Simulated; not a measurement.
# WS2(OH)2 (H₂O₂S₂W): one molecule under many settings

Aim: run WS2(OH)2 (H₂O₂S₂W) under a spread of inputs, and see what each costs and gives.

Computed with an electronic-structure code, Gaussian basis. Level: the settings change from run to run.

**1. The molecule**

The geometry comes from an earlier relaxation with r2SCAN-D4/def2-SVP; it is a stationary point, not always the lowest conformer. W takes a core potential in def2 sets; no spin-orbit term is included.

7 atoms, charge 0, spin multiplicity 1.

Atoms are counted from 1 here; the program's logs count them from 0.

Bond lengths: W1–S2 2.143 Å, W1–S3 2.143 Å, W1–O4 1.880 Å, W1–O6 1.880 Å, O4–H5 0.968 Å, O6–H7 0.968 Å. Angles: S2–W1–S3 109.6°, S2–W1–O4 108.4°, S2–W1–O6 109.7°, S3–W1–O4 109.7°, S3–W1–O6 108.4°, O4–W1–O6 111.0°, W1–O4–H5 124.6°, W1–O6–H7 124.7°.

**2. PBE0-DH/def2-mTZVPP**

This run has coordinates scaled by 1.05, a point charge of 0.50 e beside it.

The input, in.yaml:

```yaml
crystal:
  periodic: [false, false, false]
  atoms:
    - {symbol: W, position_ang: [0.257028, 0.002215, 0.181326]}
    - {symbol: S, position_ang: [0.267418, -0.214543, 2.421094]}
    - {symbol: S, position_ang: [2.367384, 0.237244, -0.563501]}
    - {symbol: O, position_ang: [-0.795999, 1.605434, -0.285324]}
    - {symbol: H, position_ang: [-0.515970, 2.301037, -0.971675]}
    - {symbol: O, position_ang: [-0.516615, -1.617295, -0.640472]}
    - {symbol: H, position_ang: [-1.063246, -2.314093, -0.141458]}
basis:
  gaussian: {orbitals: def2-mTZVPP, point_charges: [{charge: 0.50, position_ang: [5.713, -0.350, 0.102]}]}
hamiltonian: {xc: {name: PBE0-DH}}
scf: {omitted_lower_state_checks: [starts]}
output: {forces: true}
```

Started as:

```
> dft run in.yaml --threads 4 --pin off --events-out ev --progress --plain --max-ram 3916MiB
```

Log (excerpt; [...] marks lines left out):

```text
Functional definition: PBE0-DH
  name "PBE0-DH"
  cite "Brémond & Adamo, J. Chem. Phys. 135, 024106 (2011) doi:10.1063/1.3604569"
  cite "Perdew, Burke & Ernzerhof, Phys. Rev. Lett. 77, 3865 (1996) doi:10.1103/PhysRevLett.77.3865"
[...]
1420 factors; integrals over basis functions are off by at most 9.2e-4 eV
[...]
mean field -27608.43573037 eV, -1014.5912994212 hartree, gradient 8.8e-6 eV, S^2 0.000000; 0 other end points of the search recorded, 0 dependent functions left out
12 core orbitals not correlated: weight in the atoms' cores, before any rotation towards them, 1.000 or more for the frozen orbitals, at most 0.000 for the correlated occupied ones
reference -27608.43574734 eV, -1014.5913000450 hartree; 20, 20 occupied and 116, 116 virtual orbitals, 1420 factors
second order -39.96970675 eV of doubles, -0.00000000 eV of singles
[...]
Total energy: -27613.43196069 eV, -1014.7749074988 hartree
Atom 0 at     0.257028     0.002215     0.181326 Å, force     0.110376    -0.030413     0.509242 eV/Å
Atom 1 at     0.267418    -0.214543     2.421094 Å, force    -0.026072     0.337056    -3.219465 eV/Å
Atom 2 at     2.367384     0.237244    -0.563501 Å, force    -2.489277    -0.332900     0.898616 eV/Å
Atom 3 at    -0.795999     1.605434    -0.285324 Å, force     1.870657    -0.448032    -0.871712 eV/Å
Atom 4 at    -0.515970     2.301037    -0.971675 Å, force    -0.503352    -1.885357     1.662566 eV/Å
Atom 5 at    -0.516615    -1.617295    -0.640472 Å, force    -0.235973     0.462527     2.054731 eV/Å
Atom 6 at    -1.063246    -2.314093    -0.141458 Å, force     1.389138     1.882341    -1.031996 eV/Å
Dipole moment:    -0.698821    -0.005643    -0.154318 e Å
Checks for a lower state left out: starts
```

It took 10 s on 4 threads of Arm Neoverse V2, shared host.

Largest force 3.237 eV/Å, dipole 3.44 D.

**3. RPBE/def2-TZVP**

Set apart from the defaults: charge -1, multiplicity 2, finite nuclei.

The input, in.yaml:

```yaml
crystal:
  periodic: [false, false, false]
  atoms:
    - {symbol: W, position_ang: [0.244788, 0.002110, 0.172692]}
    - {symbol: S, position_ang: [0.254684, -0.204327, 2.305804]}
    - {symbol: S, position_ang: [2.254651, 0.225946, -0.536668]}
    - {symbol: O, position_ang: [-0.758094, 1.528985, -0.271737]}
    - {symbol: H, position_ang: [-0.491400, 2.191464, -0.925405]}
    - {symbol: O, position_ang: [-0.492014, -1.540281, -0.609974]}
    - {symbol: H, position_ang: [-1.012615, -2.203898, -0.134722]}
basis:
  gaussian: {orbitals: def2-TZVP, nuclear_model: gaussian}
total_charge: -1
magnetization: {spin_polarized: true, initial_magnetization: 1}
hamiltonian: {xc: {name: RPBE}}
scf: {omitted_lower_state_checks: [starts]}
```

The command is unchanged.

Log:

```text
Functional definition: RPBE
  name "RPBE"
  cite "Hammer, Hansen & Nørskov, Phys. Rev. B 59, 7413 (1999) doi:10.1103/PhysRevB.59.7413"
  cite "Perdew, Burke & Ernzerhof, Phys. Rev. Lett. 77, 3865 (1996) doi:10.1103/PhysRevLett.77.3865"
  parameter kappa = 0.804
  parameter beta = 0.06672455060314922
  exchange = rpbe_x(kappa = kappa, mu = beta*pi^2/3)
  correlation = pbe_c(beta = beta)
these checks for a lower state are left out or cut short: starts
1236 factors; their error is unknown
mean field evaluation 1: about -27625.0989 eV, gradient 4.3e1 eV
mean field evaluation 2: about -27553.1431 eV, gradient 1.4e2 eV
mean field evaluation 4: about -27630.6877 eV, gradient 1.7e1 eV
mean field evaluation 8: about -27632.0066 eV, gradient 1.6e-1 eV
mean field evaluation 16: about -27631.9950 eV, gradient 3.6e-3 eV
mean field -27631.99498757 eV, -1015.4570861543 hartree, gradient 1.5e-5 eV, S^2 0.753326; 0 other end points of the search recorded, 0 dependent functions left out
reference -27631.99503030 eV, -1015.4570877244 hartree; 33, 32 occupied and 155, 156 virtual orbitals, 1236 factors
Total energy: -27631.99503030 eV, -1015.4570877244 hartree
Checks for a lower state left out: starts
```

Wall time 4.6 s (4 threads of Arm Neoverse V2, shared host).

⟨S²⟩ 0.753.

**4. LC-wPBE/def2-SVP**

Set apart from the defaults: a grid of angular degree 11, the search for lower states set to off.

in.yaml, as its differences from that of step 3:

```diff
@@ -11,6 +11,4 @@
 basis:
-  gaussian: {orbitals: def2-TZVP, nuclear_model: gaussian}
-total_charge: -1
-magnetization: {spin_polarized: true, initial_magnetization: 1}
-hamiltonian: {xc: {name: RPBE}}
-scf: {omitted_lower_state_checks: [starts]}
+  gaussian: {orbitals: def2-SVP, final_grid: {core_spheres: 5, valence_spheres: 4, degree: 11}}
+hamiltonian: {xc: {name: LC-wPBE}}
+scf: {lower_state_search: off}
```

Launched as before.

Log (excerpt; [...] marks lines left out):

```text
Functional definition: LC-wPBE
  name "LC-wPBE"
  cite "Vydrov & Scuseria, J. Chem. Phys. 125, 234109 (2006) doi:10.1063/1.2409292"
  cite "Heyd & Scuseria, J. Chem. Phys. 120, 7274 (2004) doi:10.1063/1.1668634"
  cite "Ernzerhof & Perdew, J. Chem. Phys. 109, 3313 (1998) doi:10.1063/1.476928"
  cite "Perdew, Burke & Ernzerhof, Phys. Rev. Lett. 77, 3865 (1996) doi:10.1103/PhysRevLett.77.3865"
  parent pbe
[...]
1119 factors; their error is unknown
342 factors; integrals over basis functions are off by at most 1.4e-5 eV
[...]
mean field -27608.93503572 eV, -1014.6096485544 hartree, gradient 5.3e-6 eV, S^2 0.000000; 0 other end points of the search recorded, 0 dependent functions left out
reference -27608.93503573 eV, -1014.6096485548 hartree; 32, 32 occupied and 74, 74 virtual orbitals, 1119 factors
Total energy: -27608.93503573 eV, -1014.6096485548 hartree
Checks for a lower state left out: stability, starts, cluster_reference, orbital_swaps, neighbouring_geometries, increment
```

Wall time 0.6 s (4 threads of Arm Neoverse V2, shared host).

**5. B97M-V/def2-mTZVP**

This run has multiplicity 3.

in.yaml, as its differences from that of step 4:

```diff
@@ -11,4 +11,5 @@
 basis:
-  gaussian: {orbitals: def2-SVP, final_grid: {core_spheres: 5, valence_spheres: 4, degree: 11}}
-hamiltonian: {xc: {name: LC-wPBE}}
-scf: {lower_state_search: off}
+  gaussian: {orbitals: def2-mTZVP}
+magnetization: {spin_polarized: true, initial_magnetization: 2}
+hamiltonian: {xc: {name: B97M-V}}
+output: {forces: true}
```

The command is unchanged.

Log (excerpt; [...] marks lines left out):

```text
Functional definition: B97M-V
  name "B97M-V"
  cite "Mardirossian & Head-Gordon, J. Chem. Phys. 142, 074111 (2015) doi:10.1063/1.4907719"
  cite "Becke, J. Chem. Phys. 107, 8554 (1997) doi:10.1063/1.475007"
  cite "Vydrov & Van Voorhis, J. Chem. Phys. 133, 244103 (2010) doi:10.1063/1.3521275"
  # Of w^i u^j: cxij and so on, Table III.
[...]
  gx(w, u) = cx00 + cx01*u + cx02*u^2 + (cx10 + cx11*u)*w
  gss(w, u) = css00 + css02*u^2 + css10*w + (css32*w^3 + css42*w^4)*u^2
  gos(w, u) = cos00 + cos01*u + cos03*u^3 + cos10*w + cos32*w^3*u^2
[...]
      + integral(e_c_pw_mod_opposite_spin*gos(b97_w_opposite, b97_u_opposite)) + vv10(b, c)
1186 factors; their error is unknown
[...]
mean field -27620.31340338 eV, -1015.0277958532 hartree, gradient 2.6e-6 eV, S^2 2.011708; 10 other end points of the search recorded, 0 dependent functions left out
[...]
reference -27620.31346329 eV, -1015.0277980552 hartree; 33, 31 occupied and 101, 103 virtual orbitals, 1186 factors
Total energy: -27620.31346329 eV, -1015.0277980552 hartree
Atom 0 at     0.244788     0.002110     0.172692 Å, force    -2.310415    -0.021388    -1.628040 eV/Å
Atom 1 at     0.254684    -0.204327     2.305804 Å, force     0.502397    -0.087304     2.493356 eV/Å
Atom 2 at     2.254651     0.225946    -0.536668 Å, force     2.515799     0.114677    -0.365055 eV/Å
Atom 3 at    -0.758094     1.528985    -0.271737 Å, force    -0.621162     0.401375    -0.155446 eV/Å
Atom 4 at    -0.491400     2.191464    -0.925405 Å, force     0.131539    -0.153111     0.095857 eV/Å
Atom 5 at    -0.492014    -1.540281    -0.609974 Å, force    -0.352365    -0.409366    -0.532432 eV/Å
Atom 6 at    -1.012615    -2.203898    -0.134722 Å, force     0.134208     0.155117     0.091759 eV/Å
Dipole moment:    -0.305805    -0.002400    -0.215212 e Å
```

Run time: 40 s. Hardware: 4 threads of Arm Neoverse V2, shared host; peak memory 0.6 GiB.

Largest force 2.826 eV/Å, dipole 1.80 D, ⟨S²⟩ 2.012.

**6. All runs side by side**

```
              level  charge  multiplicity              geometry  functions  energy (eV)   time
PBE0-DH/def2-mTZVPP       0             1  scaled, point charge        148   -27613.432   10 s
     RPBE/def2-TZVP      -1             2               relaxed        188   -27631.995  4.6 s
   LC-wPBE/def2-SVP       0             1               relaxed        106   -27608.935  0.6 s
  B97M-V/def2-mTZVP       0             3               relaxed        134   -27620.313   40 s
```

**7. Summary of results**

| quantity | value |
| --- | --- |
| runs | 4 |
| quickest | LC-wPBE/def2-SVP, 0.6 s |
| slowest | B97M-V/def2-mTZVP, 40 s |

**Reading.** The runs differ in state or geometry as well as level, so their energies can't be set against each other. B97M-V/def2-mTZVP took 66 times as long as LC-wPBE/def2-SVP. The jobs differ in tasks and options as well as level.
